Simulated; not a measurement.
# CdAg: a two-dimensional strain map, part 2 of 3

The task, for CdAg: map the energy over biaxial and axial strain.

DFT PBEsol, scalar-relativistic, plane waves, PAW. Earlier steps stand in the parts before.

## (13) p = -0.050, q = 0.025

input.yaml reads:

```yaml
crystal:
  lattice:
    - [3.1635, 0.0, 0.0]
    - [0.0, 3.1635, 0.0]
    - [0.0, 0.0, 3.41325]
  atoms:
    - { symbol: Cd, position: [0.5, 0.5, 0.5] }
    - { symbol: Ag, position: [0.0, 0.0, 0.0] }
basis:
  ecutwfc: 420
kpoints:
  mp_grid: { grid: [14, 14, 14] }
hamiltonian:
  xc: pbesol
scf:
  occupations: { method: gaussian, width: 0.15 }
output:
  forces: true
  stress: true
  eigenvalues: true
```

On the command line:

```console
dft run input.yaml --threads 1 --pin off --max-ram 2560MiB --backend cpu --events-out ev --progress --plain --runs-dir out
```

What it wrote, cut to the lines that bear on the results:

```text
[...]
SCF converged after 6 iterations
Free energy (F): -15706.431995 eV
[...]
E sigma→0 (E₀):  -15706.430258 eV
Entropy (-TS):   -0.003475 eV (-1.738 meV/atom)
Fermi energy:    18.395653 eV
[...]
--- Forces (eV/Å), atoms counted from 1 ---
  atom   1  Cd     0.00000000    -0.00000000     0.00000000
  atom   2  Ag    -0.00000000    -0.00000000     0.00000000
[...]
--- Stress (GPa, compression-positive) ---
        6.743882       0.000000       0.000000
        0.000000       6.743882       0.000000
        0.000000       0.000000       6.685867
  P = ⅓ Tr σ = 6.7245 GPa (67.245 kbar)
--- Band table (eV; the first three rows and the last of 288) ---
  k-point 0: bands = ["-84.5070", "-74.2084", "-45.5863", "-45.5830", "-45.5830", "-37.7166", "-37.6900", "-37.6900", "8.6326", "8.6870", "8.9439", "9.5112", "9.5112", "9.6599", "12.8391", "13.0476", "13.9663", "13.9663", "14.0249", "22.1168", "24.2714", "24.2714", "27.8567", "30.2887"]
[...]
```

It took 11 s on 1 thread of Arm Neoverse V1, shared host; peak memory 0.44 GiB.

## (14) Point p = -0.025, q = -0.050

Changes to input.yaml since step 13:

```diff
@@ -2,5 +2,5 @@
   lattice:
-    - [3.1635, 0.0, 0.0]
-    - [0.0, 3.1635, 0.0]
-    - [0.0, 0.0, 3.41325]
+    - [3.24675, 0.0, 0.0]
+    - [0.0, 3.24675, 0.0]
+    - [0.0, 0.0, 3.1635]
   atoms:
@@ -20 +20,5 @@
   eigenvalues: true
+  write_density: true
+  write_potential: true
+  elf: true
+  volumetric_format: npy
```

On the command line:

```console
dft run input.yaml --threads 1 --pin off --max-ram 2560MiB --backend cpu --events-out ev --progress --plain --runs-dir out
```

What it wrote, cut to the lines that bear on the results:

```text
[...]
SCF converged after 6 iterations
Free energy (F): -15706.388380 eV
[...]
E sigma→0 (E₀):  -15706.386070 eV
Entropy (-TS):   -0.004619 eV (-2.310 meV/atom)
Fermi energy:    18.991188 eV
[...]
--- Forces (eV/Å), atoms counted from 1 ---
  atom   1  Cd     0.00000000     0.00000000     0.00000000
  atom   2  Ag    -0.00000000     0.00000000     0.00000000
[...]
--- Stress (GPa, compression-positive) ---
        9.887411       0.000000       0.000000
        0.000000       9.887411       0.000000
        0.000000       0.000000      10.424997
  P = ⅓ Tr σ = 10.0666 GPa (100.666 kbar)
--- Band table (eV; the first three rows and the last of 288) ---
  k-point 0: bands = ["-83.9855", "-73.7194", "-45.0642", "-45.0642", "-45.0621", "-37.2146", "-37.2146", "-37.2035", "9.1088", "9.1365", "9.3088", "10.0168", "10.0791", "10.0791", "13.4032", "13.4913", "14.4816", "14.5030", "14.5030", "23.8815", "23.8815", "24.6570", "29.7315", "30.2960"]
[...]
```

Run time: 15 s. Hardware: 1 thread of Arm Neoverse V1, shared host; peak memory 0.43 GiB.

Density in a lattice plane of the grid's cell (edges 3.25 and 3.16 Å, at 0.000 of the third edge), which holds Ag.

Ten even steps from ' ' (0.15 e/Å³) to '@' (21.12 e/Å³):
```
%%%%**==--..                          ..--==**%%
****++--::..                          ..::--++**
====--::..                              ..::--==
::::....                                  ....::
                                                
                                                
                                                
                                                
                                                
                                                
                                                
                                                
                                                
                                                
                                                
::::....                                  ....::
====--::..                              ..::--==
****++--::..                          ..::--++**
%%%%**==--..                          ..--==**%%
@@@@##++--..                          ..--++##@@
```
Columns run along the first of these edges and rows up along the second, over one cell in 24 and 20 even steps from the bottom left corner. Atoms in the plane (fractional): Ag at (0.00, 0.00).

ELF in the same plane.

Values, 12 rows by 12 columns:
```
0.77 0.69 0.55 0.37 0.22 0.19 0.20 0.19 0.22 0.37 0.55 0.69
0.61 0.55 0.44 0.29 0.20 0.21 0.22 0.21 0.20 0.29 0.44 0.55
0.43 0.38 0.29 0.21 0.20 0.23 0.23 0.23 0.20 0.21 0.29 0.38
0.24 0.23 0.20 0.20 0.22 0.23 0.23 0.23 0.22 0.20 0.20 0.23
0.18 0.19 0.21 0.23 0.23 0.22 0.22 0.22 0.23 0.23 0.21 0.19
0.19 0.20 0.22 0.24 0.24 0.22 0.21 0.22 0.24 0.24 0.22 0.20
0.18 0.19 0.21 0.23 0.23 0.22 0.22 0.22 0.23 0.23 0.21 0.19
0.24 0.23 0.20 0.20 0.22 0.23 0.23 0.23 0.22 0.20 0.20 0.23
0.43 0.38 0.29 0.21 0.20 0.23 0.23 0.23 0.20 0.21 0.29 0.38
0.61 0.55 0.44 0.29 0.20 0.21 0.22 0.21 0.20 0.29 0.44 0.55
0.77 0.69 0.55 0.37 0.22 0.19 0.20 0.19 0.22 0.37 0.55 0.69
0.87 0.77 0.60 0.41 0.23 0.18 0.19 0.18 0.23 0.41 0.60 0.77
```
Columns run along the first of these edges and rows up along the second, over one cell in 12 and 12 even steps from the bottom left corner. Atoms in the plane (fractional): Ag at (0.00, 0.00).

Both are smooth fields of the valence electrons: close to the nuclei they are not physical.

## (15) p = -0.025, q = 0.000

Changes to input.yaml since step 14:

```diff
@@ -4,3 +4,3 @@
     - [0.0, 3.24675, 0.0]
-    - [0.0, 0.0, 3.1635]
+    - [0.0, 0.0, 3.33]
   atoms:
@@ -20,5 +20 @@
   eigenvalues: true
-  write_density: true
-  write_potential: true
-  elf: true
-  volumetric_format: npy
```

On the command line:

```console
dft run input.yaml --threads 1 --pin off --max-ram 2560MiB --backend cpu --events-out ev --progress --plain --runs-dir out
```

What it wrote, cut to the lines that bear on the results:

```text
[...]
SCF converged after 6 iterations
Free energy (F): -15706.460180 eV
[...]
E sigma→0 (E₀):  -15706.457786 eV
Entropy (-TS):   -0.004788 eV (-2.394 meV/atom)
Fermi energy:    17.777206 eV
[...]
--- Forces (eV/Å), atoms counted from 1 ---
  atom   1  Cd     0.00000000    -0.00000000     0.00000000
  atom   2  Ag    -0.00000000     0.00000000     0.00000000
[...]
--- Stress (GPa, compression-positive) ---
        3.300390       0.000000       0.000000
        0.000000       3.300390       0.000000
        0.000000       0.000000       3.251817
  P = ⅓ Tr σ = 3.2842 GPa (32.842 kbar)
--- Band table (eV; the first three rows and the last of 288) ---
  k-point 0: bands = ["-85.0767", "-74.7590", "-46.1549", "-46.1537", "-46.1537", "-38.2562", "-38.2474", "-38.2474", "8.1629", "8.1856", "8.5301", "8.9767", "8.9767", "9.0259", "12.3918", "12.4619", "13.3888", "13.3888", "13.4094", "22.3585", "23.0761", "23.0761", "27.8258", "28.8989"]
[...]
```

Wall time 11 s (1 thread of Arm Neoverse V1, shared host); peak memory 0.45 GiB.

## (16) Point p = -0.025, q = 0.050

Changes to input.yaml since step 15:

```diff
@@ -4,3 +4,3 @@
     - [0.0, 3.24675, 0.0]
-    - [0.0, 0.0, 3.33]
+    - [0.0, 0.0, 3.4965]
   atoms:
```

On the command line:

```console
dft run input.yaml --threads 1 --pin off --max-ram 2560MiB --backend cpu --events-out ev --progress --plain --runs-dir out
```

What it wrote, cut to the lines that bear on the results:

```text
[...]
SCF converged after 6 iterations
Free energy (F): -15706.469517 eV
[...]
E sigma→0 (E₀):  -15706.467712 eV
Entropy (-TS):   -0.003610 eV (-1.805 meV/atom)
Fermi energy:    16.685461 eV
[...]
--- Forces (eV/Å), atoms counted from 1 ---
  atom   1  Cd     0.00000000     0.00000000     0.00000000
  atom   2  Ag    -0.00000000     0.00000000     0.00000000
[...]
--- Stress (GPa, compression-positive) ---
       -1.602026       0.000000       0.000000
        0.000000      -1.602026       0.000000
        0.000000       0.000000      -1.578986
  P = ⅓ Tr σ = -1.5943 GPa (-15.943 kbar)
--- Band table (eV; the first three rows and the last of 288) ---
  k-point 0: bands = ["-86.0705", "-75.6919", "-47.1485", "-47.1468", "-47.1468", "-39.1974", "-39.1758", "-39.1758", "7.2596", "7.3204", "7.8329", "7.9886", "7.9886", "8.1049", "11.4111", "11.5774", "12.3974", "12.3974", "12.4575", "20.3577", "22.3536", "22.3536", "25.4145", "27.7942"]
[...]
```

It took 11 s on 1 thread of Arm Neoverse V1, shared host; peak memory 0.45 GiB.

## (17) p = 0.000, q = -0.025

Changes to input.yaml since step 16:

```diff
@@ -2,5 +2,5 @@
   lattice:
-    - [3.24675, 0.0, 0.0]
-    - [0.0, 3.24675, 0.0]
-    - [0.0, 0.0, 3.4965]
+    - [3.33, 0.0, 0.0]
+    - [0.0, 3.33, 0.0]
+    - [0.0, 0.0, 3.24675]
   atoms:
```

On the command line:

```console
dft run input.yaml --threads 1 --pin off --max-ram 2560MiB --backend cpu --events-out ev --progress --plain --runs-dir out
```

What it wrote, cut to the lines that bear on the results:

```text
[...]
SCF converged after 6 iterations
Free energy (F): -15706.470186 eV
[...]
E sigma→0 (E₀):  -15706.467568 eV
Entropy (-TS):   -0.005237 eV (-2.619 meV/atom)
Fermi energy:    17.211357 eV
[...]
--- Forces (eV/Å), atoms counted from 1 ---
  atom   1  Cd     0.00000000     0.00000000     0.00000000
  atom   2  Ag     0.00000000     0.00000000     0.00000000
[...]
--- Stress (GPa, compression-positive) ---
        0.451775       0.000000       0.000000
        0.000000       0.451775       0.000000
        0.000000       0.000000       0.776625
  P = ⅓ Tr σ = 0.5601 GPa (5.601 kbar)
--- Band table (eV; the first three rows and the last of 288) ---
  k-point 0: bands = ["-85.5965", "-75.2520", "-46.6742", "-46.6742", "-46.6730", "-38.7464", "-38.7464", "-38.7376", "7.7040", "7.7311", "8.1628", "8.4516", "8.5003", "8.5003", "11.9086", "11.9791", "12.8601", "12.8824", "12.8824", "21.9787", "21.9787", "22.6969", "26.9921", "27.9593"]
[...]
```

It took 11 s on 1 thread of Arm Neoverse V1, shared host; peak memory 0.45 GiB.

## (18) Point p = 0.000, q = 0.025

Changes to input.yaml since step 17:

```diff
@@ -4,3 +4,3 @@
     - [0.0, 3.33, 0.0]
-    - [0.0, 0.0, 3.24675]
+    - [0.0, 0.0, 3.41325]
   atoms:
```

On the command line:

```console
dft run input.yaml --threads 1 --pin off --max-ram 2560MiB --backend cpu --events-out ev --progress --plain --runs-dir out
```

What it wrote, cut to the lines that bear on the results:

```text
[...]
SCF converged after 6 iterations
Free energy (F): -15706.450663 eV
[...]
E sigma→0 (E₀):  -15706.447968 eV
Entropy (-TS):   -0.005390 eV (-2.695 meV/atom)
Fermi energy:    16.127773 eV
[...]
--- Forces (eV/Å), atoms counted from 1 ---
  atom   1  Cd     0.00000000     0.00000000     0.00000000
  atom   2  Ag    -0.00000000     0.00000000     0.00000000
[...]
--- Stress (GPa, compression-positive) ---
       -3.842247       0.000000       0.000000
        0.000000      -3.842247       0.000000
        0.000000       0.000000      -3.718882
  P = ⅓ Tr σ = -3.8011 GPa (-38.011 kbar)
--- Band table (eV; the first three rows and the last of 288) ---
  k-point 0: bands = ["-86.5877", "-76.1863", "-47.6652", "-47.6650", "-47.6650", "-39.6830", "-39.6763", "-39.6763", "6.8269", "6.8503", "7.4678", "7.4974", "7.4974", "7.5356", "11.0017", "11.0583", "11.8823", "11.8823", "11.9030", "20.5975", "21.2620", "21.2620", "25.2793", "26.6530"]
[...]
```

Wall time 11 s (1 thread of Arm Neoverse V1, shared host); peak memory 0.46 GiB.

## (19) p = 0.025, q = -0.050

Changes to input.yaml since step 18:

```diff
@@ -2,5 +2,5 @@
   lattice:
-    - [3.33, 0.0, 0.0]
-    - [0.0, 3.33, 0.0]
-    - [0.0, 0.0, 3.41325]
+    - [3.41325, 0.0, 0.0]
+    - [0.0, 3.41325, 0.0]
+    - [0.0, 0.0, 3.1635]
   atoms:
@@ -20 +20,5 @@
   eigenvalues: true
+  write_density: true
+  write_potential: true
+  elf: true
+  volumetric_format: npy
```

On the command line:

```console
dft run input.yaml --threads 1 --pin off --max-ram 2560MiB --backend cpu --events-out ev --progress --plain --runs-dir out
```

What it wrote, cut to the lines that bear on the results:

```text
[...]
SCF converged after 6 iterations
Free energy (F): -15706.462266 eV
[...]
E sigma→0 (E₀):  -15706.459114 eV
Entropy (-TS):   -0.006304 eV (-3.152 meV/atom)
Fermi energy:    16.672400 eV
[...]
--- Forces (eV/Å), atoms counted from 1 ---
  atom   1  Cd     0.00000000    -0.00000000    -0.00000000
  atom   2  Ag     0.00000000     0.00000000     0.00000000
[...]
--- Stress (GPa, compression-positive) ---
       -1.837918      -0.000000      -0.000000
       -0.000000      -1.837918      -0.000000
       -0.000000      -0.000000      -0.907352
  P = ⅓ Tr σ = -1.5277 GPa (-15.277 kbar)
--- Band table (eV; the first three rows and the last of 288) ---
  k-point 0: bands = ["-86.0706", "-75.6931", "-47.1479", "-47.1479", "-47.1460", "-39.1919", "-39.1919", "-39.1681", "7.2387", "7.3360", "7.8348", "7.9329", "8.0757", "8.0757", "11.3843", "11.5998", "12.3703", "12.4426", "12.4426", "20.9719", "20.9719", "23.1326", "25.7056", "26.8739"]
[...]
```

It took 16 s on 1 thread of Arm Neoverse V1, shared host; peak memory 0.44 GiB.

Density in a lattice plane of the grid's cell (edges 3.41 and 3.16 Å, at 0.000 of the third edge), which holds Ag.

Ten even steps from '0' (0.12 e/Å³) to '9' (21.12 e/Å³):
```
886421000000000000012468
654310000000000000001345
332110000000000000001123
111000000000000000000011
000000000000000000000000
000000000000000000000000
000000000000000000000000
000000000000000000000000
000000000000000000000000
000000000000000000000000
000000000000000000000000
000000000000000000000000
000000000000000000000000
111000000000000000000011
332110000000000000001123
654310000000000000001345
886421000000000000012468
997531000000000000013579
```
Columns run along the first of these edges and rows up along the second, over one cell in 24 and 18 even steps from the bottom left corner. Atoms in the plane (fractional): Ag at (0.00, 0.00).

ELF in the same plane.

Ten even steps from '0' (0.17) to '9' (0.87):
```
987654210000000001245678
776543200000000000234567
655432100000000000123455
443321000000000000012334
222110000000000000001122
100000000000000000000000
000000000000000000000000
000000000000000000000000
000000000000000000000000
000000000000000000000000
000000000000000000000000
100000000000000000000000
222110000000000000001122
443321000000000000012334
655432100000000000123455
776543200000000000234567
987654210000000001245678
998754310000000001345789
```
Columns run along the first of these edges and rows up along the second, over one cell in 24 and 18 even steps from the bottom left corner. Atoms in the plane (fractional): Ag at (0.00, 0.00).

Both are smooth fields of the valence electrons: close to the nuclei they are not physical.

[end of part 2 of 3]
